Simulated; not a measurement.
# Zr3O: interstitial Si

What does interstitial Si do to the electrons of Zr3O (P6_322 host)? The defect is relaxed in a supercell and its densities are compared with the perfect crystal's.

The COD entry's cell or inner coordinates are ideal or old and differ from later refinements, so a difference from it is no clean test against experiment.

Method: DFT PBE, scalar-relativistic, plane waves, PAW.

## Step 1: The system as given

The structure is hexagonal, space group P6_322 (No. 182). The conventional cell has a = 5.617 Å, b = 5.617 Å, c = 5.185 Å, α = 90.00°, β = 90.00°, γ = 120.00°. Zr (site symmetry 2) has 2 O at 2.28 Å in its first shell of neighbours. O (site symmetry 32) is surrounded by 6 Zr at 2.28 Å.

Coordinates:

```cif
data_structure
_symmetry_space_group_name_H-M 'P 1'
_symmetry_Int_Tables_number 1
_cell_length_a 11.2344
_cell_length_b 11.2344
_cell_length_c 10.3700
_cell_angle_alpha 90.000
_cell_angle_beta 90.000
_cell_angle_gamma 120.000
_cell_volume 1133.47
loop_
_atom_site_label
_atom_site_type_symbol
_atom_site_fract_x
_atom_site_fract_y
_atom_site_fract_z
_atom_site_occupancy
Zr1 Zr 0.16665 0.00000 0.00000 1
Zr2 Zr 0.16665 0.00000 0.50000 1
Zr3 Zr 0.16665 0.50000 0.00000 1
Zr4 Zr 0.16665 0.50000 0.50000 1
Zr5 Zr 0.66665 0.00000 0.00000 1
Zr6 Zr 0.66665 0.00000 0.50000 1
Zr7 Zr 0.66665 0.50000 0.00000 1
Zr8 Zr 0.66665 0.50000 0.50000 1
Zr9 Zr 0.16665 0.16665 0.25000 1
Zr10 Zr 0.16665 0.16665 0.75000 1
Zr11 Zr 0.16665 0.66665 0.25000 1
Zr12 Zr 0.16665 0.66665 0.75000 1
Zr13 Zr 0.66665 0.16665 0.25000 1
Zr14 Zr 0.66665 0.16665 0.75000 1
Zr15 Zr 0.66665 0.66665 0.25000 1
Zr16 Zr 0.66665 0.66665 0.75000 1
Zr17 Zr 0.00000 0.16665 0.00000 1
Zr18 Zr 0.00000 0.16665 0.50000 1
Zr19 Zr 0.00000 0.66665 0.00000 1
Zr20 Zr 0.00000 0.66665 0.50000 1
Zr21 Zr 0.50000 0.16665 0.00000 1
Zr22 Zr 0.50000 0.16665 0.50000 1
Zr23 Zr 0.50000 0.66665 0.00000 1
Zr24 Zr 0.50000 0.66665 0.50000 1
Zr25 Zr 0.33335 0.00000 0.25000 1
Zr26 Zr 0.33335 0.00000 0.75000 1
Zr27 Zr 0.33335 0.50000 0.25000 1
Zr28 Zr 0.33335 0.50000 0.75000 1
Zr29 Zr 0.83335 0.00000 0.25000 1
Zr30 Zr 0.83335 0.00000 0.75000 1
Zr31 Zr 0.83335 0.50000 0.25000 1
Zr32 Zr 0.83335 0.50000 0.75000 1
Zr33 Zr 0.33335 0.33335 0.00000 1
Zr34 Zr 0.33335 0.33335 0.50000 1
Zr35 Zr 0.33335 0.83335 0.00000 1
Zr36 Zr 0.33335 0.83335 0.50000 1
Zr37 Zr 0.83335 0.33335 0.00000 1
Zr38 Zr 0.83335 0.33335 0.50000 1
Zr39 Zr 0.83335 0.83335 0.00000 1
Zr40 Zr 0.83335 0.83335 0.50000 1
Zr41 Zr 0.00000 0.33335 0.25000 1
Zr42 Zr 0.00000 0.33335 0.75000 1
Zr43 Zr 0.00000 0.83335 0.25000 1
Zr44 Zr 0.00000 0.83335 0.75000 1
Zr45 Zr 0.50000 0.33335 0.25000 1
Zr46 Zr 0.50000 0.33335 0.75000 1
Zr47 Zr 0.50000 0.83335 0.25000 1
Zr48 Zr 0.50000 0.83335 0.75000 1
O1 O 0.16667 0.33333 0.12500 1
O2 O 0.16667 0.33333 0.62500 1
O3 O 0.16667 0.83333 0.12500 1
O4 O 0.16667 0.83333 0.62500 1
O5 O 0.66667 0.33333 0.12500 1
O6 O 0.66667 0.33333 0.62500 1
O7 O 0.66667 0.83333 0.12500 1
O8 O 0.66667 0.83333 0.62500 1
O9 O 0.33333 0.16667 0.37500 1
O10 O 0.33333 0.16667 0.87500 1
O11 O 0.33333 0.66667 0.37500 1
O12 O 0.33333 0.66667 0.87500 1
O13 O 0.83333 0.16667 0.37500 1
O14 O 0.83333 0.16667 0.87500 1
O15 O 0.83333 0.66667 0.37500 1
O16 O 0.83333 0.66667 0.87500 1
```

The runs take a perfect supercell of 64 atoms; the defect goes to fractional position (0.667, 0.167, 0.000).

## Step 2: The perfect supercell

Input file input.yaml:

```yaml
crystal:
  lattice:
    - [11.2344, 0.0, 0.0]
    - [-5.6172, 9.729276, 0.0]
    - [0.0, 0.0, 10.37]
  atoms:
    - { symbol: Zr, position: [0.16665, 0.0, 0.0] }
    - { symbol: Zr, position: [0.16665, 0.0, 0.5] }
    - { symbol: Zr, position: [0.16665, 0.5, 0.0] }
    - { symbol: Zr, position: [0.16665, 0.5, 0.5] }
    - { symbol: Zr, position: [0.66665, 0.0, 0.0] }
    - { symbol: Zr, position: [0.66665, 0.0, 0.5] }
    - { symbol: Zr, position: [0.66665, 0.5, 0.0] }
    - { symbol: Zr, position: [0.66665, 0.5, 0.5] }
    - { symbol: Zr, position: [0.16665, 0.16665, 0.25] }
    - { symbol: Zr, position: [0.16665, 0.16665, 0.75] }
    - { symbol: Zr, position: [0.16665, 0.66665, 0.25] }
    - { symbol: Zr, position: [0.16665, 0.66665, 0.75] }
    - { symbol: Zr, position: [0.66665, 0.16665, 0.25] }
    - { symbol: Zr, position: [0.66665, 0.16665, 0.75] }
    - { symbol: Zr, position: [0.66665, 0.66665, 0.25] }
    - { symbol: Zr, position: [0.66665, 0.66665, 0.75] }
    - { symbol: Zr, position: [0.0, 0.16665, 0.0] }
    - { symbol: Zr, position: [0.0, 0.16665, 0.5] }
    - { symbol: Zr, position: [0.0, 0.66665, 0.0] }
    - { symbol: Zr, position: [0.0, 0.66665, 0.5] }
    - { symbol: Zr, position: [0.5, 0.16665, 0.0] }
    - { symbol: Zr, position: [0.5, 0.16665, 0.5] }
    - { symbol: Zr, position: [0.5, 0.66665, 0.0] }
    - { symbol: Zr, position: [0.5, 0.66665, 0.5] }
    - { symbol: Zr, position: [0.33335, 0.0, 0.25] }
    - { symbol: Zr, position: [0.33335, 0.0, 0.75] }
    - { symbol: Zr, position: [0.33335, 0.5, 0.25] }
    - { symbol: Zr, position: [0.33335, 0.5, 0.75] }
    - { symbol: Zr, position: [0.83335, 0.0, 0.25] }
    - { symbol: Zr, position: [0.83335, 0.0, 0.75] }
    - { symbol: Zr, position: [0.83335, 0.5, 0.25] }
    - { symbol: Zr, position: [0.83335, 0.5, 0.75] }
    - { symbol: Zr, position: [0.33335, 0.33335, 0.0] }
    - { symbol: Zr, position: [0.33335, 0.33335, 0.5] }
    - { symbol: Zr, position: [0.33335, 0.83335, 0.0] }
    - { symbol: Zr, position: [0.33335, 0.83335, 0.5] }
    - { symbol: Zr, position: [0.83335, 0.33335, 0.0] }
    - { symbol: Zr, position: [0.83335, 0.33335, 0.5] }
    - { symbol: Zr, position: [0.83335, 0.83335, 0.0] }
    - { symbol: Zr, position: [0.83335, 0.83335, 0.5] }
    - { symbol: Zr, position: [0.0, 0.33335, 0.25] }
    - { symbol: Zr, position: [0.0, 0.33335, 0.75] }
    - { symbol: Zr, position: [0.0, 0.83335, 0.25] }
    - { symbol: Zr, position: [0.0, 0.83335, 0.75] }
    - { symbol: Zr, position: [0.5, 0.33335, 0.25] }
    - { symbol: Zr, position: [0.5, 0.33335, 0.75] }
    - { symbol: Zr, position: [0.5, 0.83335, 0.25] }
    - { symbol: Zr, position: [0.5, 0.83335, 0.75] }
    - { symbol: O, position: [0.166667, 0.333333, 0.125] }
    - { symbol: O, position: [0.166667, 0.333333, 0.625] }
    - { symbol: O, position: [0.166667, 0.833333, 0.125] }
    - { symbol: O, position: [0.166667, 0.833333, 0.625] }
    - { symbol: O, position: [0.666667, 0.333333, 0.125] }
    - { symbol: O, position: [0.666667, 0.333333, 0.625] }
    - { symbol: O, position: [0.666667, 0.833333, 0.125] }
    - { symbol: O, position: [0.666667, 0.833333, 0.625] }
    - { symbol: O, position: [0.333333, 0.166667, 0.375] }
    - { symbol: O, position: [0.333333, 0.166667, 0.875] }
    - { symbol: O, position: [0.333333, 0.666667, 0.375] }
    - { symbol: O, position: [0.333333, 0.666667, 0.875] }
    - { symbol: O, position: [0.833333, 0.166667, 0.375] }
    - { symbol: O, position: [0.833333, 0.166667, 0.875] }
    - { symbol: O, position: [0.833333, 0.666667, 0.375] }
    - { symbol: O, position: [0.833333, 0.666667, 0.875] }
basis:
  ecutwfc: 420
  fft_grid_basis: typed
kpoints:
  mp_grid: { grid: [3, 3, 1] }
hamiltonian:
  xc: pbe
  pseudopotentials: { kind: paw }
scf:
  occupations: { method: gaussian, width: 0.05 }
output:
  forces: true
  stress: false
  eigenvalues: true
  bader: false
  write_density: true
  volumetric_format: npy
```

Command:

```sh
dft run input.yaml --threads 8 --pin off --max-ram 16384MiB --backend cpu --events-out ev --progress --plain --runs-dir out
```

Output, shortened:

```text
Warning: the atoms were moved onto the symmetric positions of the space group found under crystal.symmetry.tolerance 1.0e-5 (fractional; no operation is sought that the atoms, as they stand in a round, miss by more than twice it, and no atom is moved by as much as it), and the run uses [...]
Warning: RAYON_NUM_THREADS=8 ignored (pool sized by the plan → 8); use --threads N
[...]
Pseudopotentials: kind: paw
Pseudopotential: Zr, paw, valence charge 12, recommended cutoff 420 eV (normal), Zr.paw
Pseudopotential: O, paw, valence charge 6, recommended cutoff 420 eV (normal), O.paw
Functional definition: PBE
[...]
Crystal: 64 atoms, lattice volume = 1133.468 Å³
Basis set: ecut = 420 eV, 22217 PW (Γ), exchange–correlation on 160×160×144 points (8 copies of the dense FFT grid, shifted against one another)
[...]
SCF iter   1: F=—  HF=-209951.097888 eV  |F-HF|=—  |Δ(HF+E_count)|=         —  Δρ=7.33e-3  dr2=8.36e-1  ethr=1.77e-3  ⟨swp⟩=6.3  Hψ=5044  notcnv=0
[...]
SCF iter   7: F=-209950.934145 eV  HF=-209950.934145 eV  |F-HF|=2.76e-9  |Δ(HF+E_count)|=   1.88e-8  Δρ=1.21e-6  dr2=1.12e-8  ethr=1.49e-11  ⟨swp⟩=8.7  Hψ=4120  notcnv=0
[...]
SCF converged after 7 iterations
Free energy (F): -209950.934145 eV
[...]
E sigma→0 (E₀):  -209950.913159 eV
Entropy (-TS):   -0.041971 eV (-0.656 meV/atom)
Fermi energy:    14.884990 eV
[...]
--- Forces (eV/Å), atoms counted from 1 ---
  atom   1  Zr     0.59866811     0.00000000    -0.00000000
  atom   2  Zr     0.59866811     0.00000000    -0.00000000
  atom   3  Zr     0.59866811     0.00000000    -0.00000000
  atom   4  Zr     0.59866811     0.00000000    -0.00000000
  atom   5  Zr     0.59866811     0.00000000     0.00000000
  atom   6  Zr     0.59866811     0.00000000     0.00000000
  atom   7  Zr     0.59866811     0.00000000     0.00000000
  atom   8  Zr     0.59866811     0.00000000     0.00000000
[...]
--- Band table (eV) ---
[...]
```

It took 8.3 s on 8 threads of AMD EPYC 9R45 (Zen 5), shared host; peak memory 5.5 GiB.

## Step 3: Relaxing the defect cell

Atoms within 3.2 Å of the site are nudged at random by about 0.03 Å, and the nearest get small starting moments, so that symmetry and spin can break.

Changes to input.yaml since step 2:

```diff
@@ -10,3 +10,3 @@
     - { symbol: Zr, position: [0.16665, 0.5, 0.5] }
-    - { symbol: Zr, position: [0.66665, 0.0, 0.0] }
+    - { symbol: Zr, position: [0.6696933312, 0.0060181736, -0.0023974924], spin: 0.5 }
     - { symbol: Zr, position: [0.66665, 0.0, 0.5] }
@@ -18,4 +18,4 @@
     - { symbol: Zr, position: [0.16665, 0.66665, 0.75] }
-    - { symbol: Zr, position: [0.66665, 0.16665, 0.25] }
-    - { symbol: Zr, position: [0.66665, 0.16665, 0.75] }
+    - { symbol: Zr, position: [0.6680110892, 0.1655363803, 0.2496858677] }
+    - { symbol: Zr, position: [0.6678093159, 0.1649624898, 0.7446752623] }
     - { symbol: Zr, position: [0.66665, 0.66665, 0.25] }
@@ -26,3 +26,3 @@
     - { symbol: Zr, position: [0.0, 0.66665, 0.5] }
-    - { symbol: Zr, position: [0.5, 0.16665, 0.0] }
+    - { symbol: Zr, position: [0.4961800595, 0.171338181, -0.0026935318], spin: 0.5 }
     - { symbol: Zr, position: [0.5, 0.16665, 0.5] }
@@ -42,3 +42,3 @@
     - { symbol: Zr, position: [0.33335, 0.83335, 0.5] }
-    - { symbol: Zr, position: [0.83335, 0.33335, 0.0] }
+    - { symbol: Zr, position: [0.8322213378, 0.3356127141, 0.0041312724], spin: 0.5 }
     - { symbol: Zr, position: [0.83335, 0.33335, 0.5] }
@@ -58,3 +58,3 @@
     - { symbol: O, position: [0.166667, 0.833333, 0.625] }
-    - { symbol: O, position: [0.666667, 0.333333, 0.125] }
+    - { symbol: O, position: [0.6649486141, 0.3302585043, 0.1242230191] }
     - { symbol: O, position: [0.666667, 0.333333, 0.625] }
@@ -67,5 +67,8 @@
     - { symbol: O, position: [0.833333, 0.166667, 0.375] }
-    - { symbol: O, position: [0.833333, 0.166667, 0.875] }
+    - { symbol: O, position: [0.8348908522, 0.1661630062, 0.8731759414] }
     - { symbol: O, position: [0.833333, 0.666667, 0.375] }
     - { symbol: O, position: [0.833333, 0.666667, 0.875] }
+    - { symbol: Si, position: [0.6660934765, 0.1671522374, 0.0063076916], spin: 0.5 }
+magnetization:
+  spin_polarized: true
 basis:
@@ -83,5 +86,10 @@
   stress: false
-  eigenvalues: true
+  eigenvalues: false
   bader: false
-  write_density: true
+  write_density: false
   volumetric_format: npy
+  populations: true
+relax:
+  adjacent_minimum: "off"
+  max_steps: 30
+  f_tol: 0.05
```

Command:

```sh
dft run input.yaml --threads 8 --pin off --max-ram 16384MiB --backend cpu --events-out ev --progress --plain --runs-dir out
```

Output:

```text
settings of this run that can trade accuracy for cost: output.eigenvalues: false. Do not mix this run's numbers with those of runs without the same settings; the input reference describes each key
Warning: RAYON_NUM_THREADS=8 ignored (pool sized by the plan → 8); use --threads N
Engine: dft, x86_64-unknown-linux-gnu
Pseudopotentials: kind: paw
Pseudopotential: Zr, paw, valence charge 12, recommended cutoff 420 eV (normal), Zr.paw
Pseudopotential: O, paw, valence charge 6, recommended cutoff 420 eV (normal), O.paw
Pseudopotential: Si, paw, valence charge 4, recommended cutoff 420 eV (normal), Si.paw
Functional definition: PBE
  parameter kappa = 0.804
  parameter beta = 0.06672455060314922
  exchange = pbe_x(kappa = kappa, mu = beta*pi^2/3)
  correlation = pbe_c(beta = beta)
Crystal: 65 atoms, lattice volume = 1133.468 Å³
Basis set: ecut = 420 eV, 22217 PW (Γ), exchange–correlation on 160×160×144 points (8 copies of the dense FFT grid, shifted against one another)
Bands: 407, of which v1, the nominal top of the filled ones, is band 338 counted from 1 (337 counted from 0)
Symmetry: 1 space group operations
Space group: P1 (ITA 1), of the structure as read, at distance tolerance 1.0e-4 Å
Magnetic group: BNS 1.1 (UNI 1), of the structure as read, at distance tolerance 1.0e-4 Å
k-points: 5 of 9 (time reversal used)
Non-local potential: Zr, projectors of the file, l = 0: 3, l = 1: 2, l = 2: 2, l = 3: 2
Non-local potential: O, projectors of the file, l = 0: 2, l = 1: 2, l = 2: 1
Non-local potential: Si, projectors of the file, l = 0: 2, l = 1: 2, l = 2: 2
PAW form: soft (Blöchl's): semilocal exchange-correlation on the pseudo side does not see the compensation charge
PAW one-centre angular grid: Zr, 590 points (default); XC on 64 Gauss nodes
PAW one-centre angular grid: O, 110 points (default); XC on 64 Gauss nodes
PAW one-centre angular grid: Si, 110 points (default); XC on 64 Gauss nodes
Initial density: superposition of atomic densities (chi_scale 0.1, normalization cell, long waves kept (reshape's long-wave potential 0.05 eV rms))
Starting moments: Σ|m| = 2 μB on 4 of 65 sites
Initial wavefunctions: pseudopotential atomic-orbital guess
Functional: x = pbe(κ = 0.804, μ = 0.2195149727645171), c = pbe(β = 0.06672455060314922)
SCF iter   1: F=—  HF=-210628.525796 eV  |F-HF|=—  |Δ(HF+E_count)|=         —  Δρ=7.75e-2 (↑7.75e-2 ↓7.75e-2)  dr2=3.85e2  dr2_m=5.39e-2  M=0.912 μB ∫|m|=1.240 μB  β_m=0.30  ethr=3.10e-3  ⟨swp⟩=7.9  Hψ=16648  notcnv=0  defer=114
Mixer restart at iter 1: flushing history
preconditioner: auto → Kerker (q_TF=auto, 2.503 Å⁻¹)  [metal: Δε(μ)=0.006 eV  Ē_g=5.375 eV  σ=0.050 eV  W_gap=0.07  n_scr=302 (ndim 8)  ℏωp=18.8 eV  f_vac=0.000  D(μ)=45.64/eV (n_scr^D=392)]
spin=Collinear: Kerker preconditioning applied to the charge; magnetization (m = ρ↑ − ρ↓) channel mixes plain (no charge-response kernel on spin).
SCF iter   2: F=—  HF=-210578.596783 eV  |F-HF|=—  |Δ(HF+E_count)|=    4.99e1  Δρ=2.27e-2 (↑2.23e-2 ↓2.27e-2)  dr2=6.38e1  dr2_m=3.13e-2  M=0.785 μB ∫|m|=1.114 μB  β_m=0.36  ethr=3.10e-3  ⟨swp⟩=4.0  Hψ=7766  notcnv=0  defer=552
SCF iter   3: F=—  HF=-210574.318974 eV  |F-HF|=—  |Δ(HF+E_count)|=    4.28e0  Δρ=1.34e-2 (↑1.28e-2 ↓1.34e-2)  dr2=2.43e1  dr2_m=1.56e-2  M=0.565 μB ∫|m|=0.925 μB  β_m=0.68  ethr=3.10e-3  ⟨swp⟩=2.0  Hψ=6137  notcnv=0  defer=573
SCF iter   4: F=—  HF=-210568.852128 eV  |F-HF|=—  |Δ(HF+E_count)|=    5.47e0  Δρ=4.07e-3 (↑4.07e-3 ↓3.92e-3)  dr2=7.62e-1  dr2_m=1.34e-3  M=0.068 μB ∫|m|=0.310 μB  β_m=0.72  ethr=3.10e-3  ⟨swp⟩=3.0  Hψ=6262  notcnv=0  defer=573
SCF iter   5: F=—  HF=-210570.054979 eV  |F-HF|=—  |Δ(HF+E_count)|=    1.20e0  Δρ=1.86e-3 (↑1.86e-3 ↓1.62e-3)  dr2=3.32e-1  dr2_m=5.58e-4  M=0.082 μB ∫|m|=0.251 μB  β_m=0.85  ethr=1.13e-4  ⟨swp⟩=2.7  Hψ=7747  notcnv=0  defer=570
SCF iter   6: F=—  HF=-210570.167959 eV  |F-HF|=—  |Δ(HF+E_count)|=   1.13e-1  Δρ=1.37e-3 (↑1.37e-3 ↓1.25e-3)  dr2=1.50e-1  dr2_m=2.22e-4  M=0.054 μB ∫|m|=0.170 μB  β_m=0.87  ethr=4.91e-5  ⟨swp⟩=2.0  Hψ=5648  notcnv=0  defer=570
[... 156 lines left out ...]
    - { symbol: Zr, position: [0.00011441158995467715, 0.8320864064220109, 0.24777395549342585] }
    - { symbol: Zr, position: [0.004165885926998847, 0.8309272463816881, 0.7494919871060646] }
    - { symbol: Zr, position: [0.49857455425777486, 0.3310772003913208, 0.2473851576675959] }
    - { symbol: Zr, position: [0.5017885364095709, 0.3371340629255073, 0.7432939874526321] }
    - { symbol: Zr, position: [0.5103211109215352, 0.8233145495264901, 0.2590461040569325] }
    - { symbol: Zr, position: [0.5016491538885157, 0.8311377118209533, 0.7465721751519953] }
    - { symbol: O, position: [0.16830740454228948, 0.3354197542785406, 0.123013081151505] }
    - { symbol: O, position: [0.16862950124790907, 0.335583668826382, 0.6229763929292588] }
    - { symbol: O, position: [0.1649161657748911, 0.8337798962956369, 0.12327526463058358] }
    - { symbol: O, position: [0.16893116614505926, 0.8358613469627941, 0.6231498281964337] }
    - { symbol: O, position: [0.6718305670072505, 0.3420178120683451, 0.12320237333331392] }
    - { symbol: O, position: [0.6693507440788529, 0.33636571330691234, 0.6234692670060211] }
    - { symbol: O, position: [0.6713238310401562, 0.8320654786230559, 0.12272773566261129] }
    - { symbol: O, position: [0.6690414763996816, 0.8358326907857347, 0.6224719592648572] }
    - { symbol: O, position: [0.333920422072001, 0.17020317106506863, 0.3756462578641456] }
    - { symbol: O, position: [0.33530595809596936, 0.17189778576536038, 0.8704101953651877] }
    - { symbol: O, position: [0.3349677233473101, 0.6659358255611408, 0.3756255824281438] }
    - { symbol: O, position: [0.33361994967501357, 0.666286991039855, 0.8704106513720484] }
    - { symbol: O, position: [0.8380051310337042, 0.1714688933007098, 0.37556039129743807] }
    - { symbol: O, position: [0.8381036626239703, 0.16912520463777375, 0.8705355917759642] }
    - { symbol: O, position: [0.836446464561398, 0.6698352048165205, 0.37408107348832104] }
    - { symbol: O, position: [0.8364744468354789, 0.6696217753848495, 0.8719084104239031] }
    - { symbol: Si, position: [0.5053373483647862, 0.004212566058330571, 0.12315521400266537] }
--- Löwdin populations: 65 sites ---
  site symbol       q [e]    m [muB]
     0     Zr     11.6904    -0.0000
     1     Zr     11.7248    -0.0000
     2     Zr     11.7368     0.0000
     3     Zr     11.7312    -0.0000
     4     Zr     11.7451    -0.0000
     5     Zr     11.7317    -0.0000
     6     Zr     11.7375    -0.0000
     7     Zr     11.7282    -0.0000
     8     Zr     11.7370    -0.0000
     9     Zr     11.7308     0.0000
    10     Zr     11.6902    -0.0000
    11     Zr     11.7244    -0.0000
    12     Zr     11.7456    -0.0000
    13     Zr     11.7320    -0.0000
    14     Zr     11.7375    -0.0000
    15     Zr     11.7288     0.0000
    16     Zr     11.7376     0.0000
    17     Zr     11.7318     0.0000
    18     Zr     11.7381    -0.0000
    19     Zr     11.7282     0.0000
    20     Zr     11.7379     0.0000
    21     Zr     11.7330     0.0000
    22     Zr     11.6904    -0.0000
    23     Zr     11.7242     0.0000
    24     Zr     11.7374     0.0000
    25     Zr     11.7346    -0.0000
    26     Zr     11.7399     0.0000
    27     Zr     11.7335     0.0000
    28     Zr     11.6883     0.0000
    29     Zr     11.7238     0.0000
    30     Zr     11.7371     0.0000
    31     Zr     11.7278    -0.0000
    32     Zr     11.7397     0.0000
    33     Zr     11.7333     0.0000
    34     Zr     11.7366     0.0000
    35     Zr     11.7348     0.0000
    36     Zr     11.6881     0.0000
    37     Zr     11.7236     0.0000
    38     Zr     11.7366     0.0000
    39     Zr     11.7277    -0.0000
    40     Zr     11.7383    -0.0000
    41     Zr     11.7324     0.0000
    42     Zr     11.7375    -0.0000
    43     Zr     11.7275     0.0000
    44     Zr     11.6901    -0.0000
    45     Zr     11.7238     0.0000
    46     Zr     11.7360    -0.0000
    47     Zr     11.7332    -0.0000
    48      O      6.5268     0.0000
    49      O      6.5289    -0.0000
    50      O      6.5403    -0.0000
    51      O      6.5384    -0.0000
    52      O      6.5405     0.0000
    53      O      6.5385     0.0000
    54      O      6.5408     0.0000
    55      O      6.5385     0.0000
    56      O      6.5411    -0.0000
    57      O      6.5415    -0.0000
    58      O      6.5415     0.0000
    59      O      6.5412    -0.0000
    60      O      6.5420     0.0000
    61      O      6.5418    -0.0000
    62      O      6.5315     0.0000
    63      O      6.5317     0.0000
    64     Si      4.2038     0.0000
  spilling = 0.006296 (of n_electrons = 676.000000)
settings of this run that can trade accuracy for cost: output.eigenvalues: false. Do not mix this run's numbers with those of runs without the same settings; the input reference describes each key
```

It took 13 min on 8 threads of AMD EPYC 9R45 (Zen 5), shared host; peak memory 11 GiB.

| step | energy from step 1 (eV) | largest force component (eV/Å) |
| --- | --- | --- |
| 1 | 0.000 | 17.339 |
| 2 | -7.080 | 7.651 |
| 3 | -10.478 | 3.043 |
| 4 | -12.162 | 3.055 |
| 5 | -13.308 | 3.141 |
| 6 | -14.048 | 2.548 |
| 7 | -14.613 | 2.056 |
| 8 | -15.046 | 1.397 |
| 9 | -15.308 | 0.434 |
| 10 | -15.429 | 0.288 |
| 11 | -15.547 | 0.363 |
| 12 | -15.693 | 0.372 |
| 13 | -15.881 | 0.402 |
| 14 | -16.106 | 0.353 |
| 15 | -16.278 | 0.202 |
| 16 | -16.353 | 0.144 |
| 17 | -16.361 | 0.110 |
| 18 | -16.381 | 0.025 |
| 19 | -16.381 | 0.025 |

(Continued in part 2 of 3.)
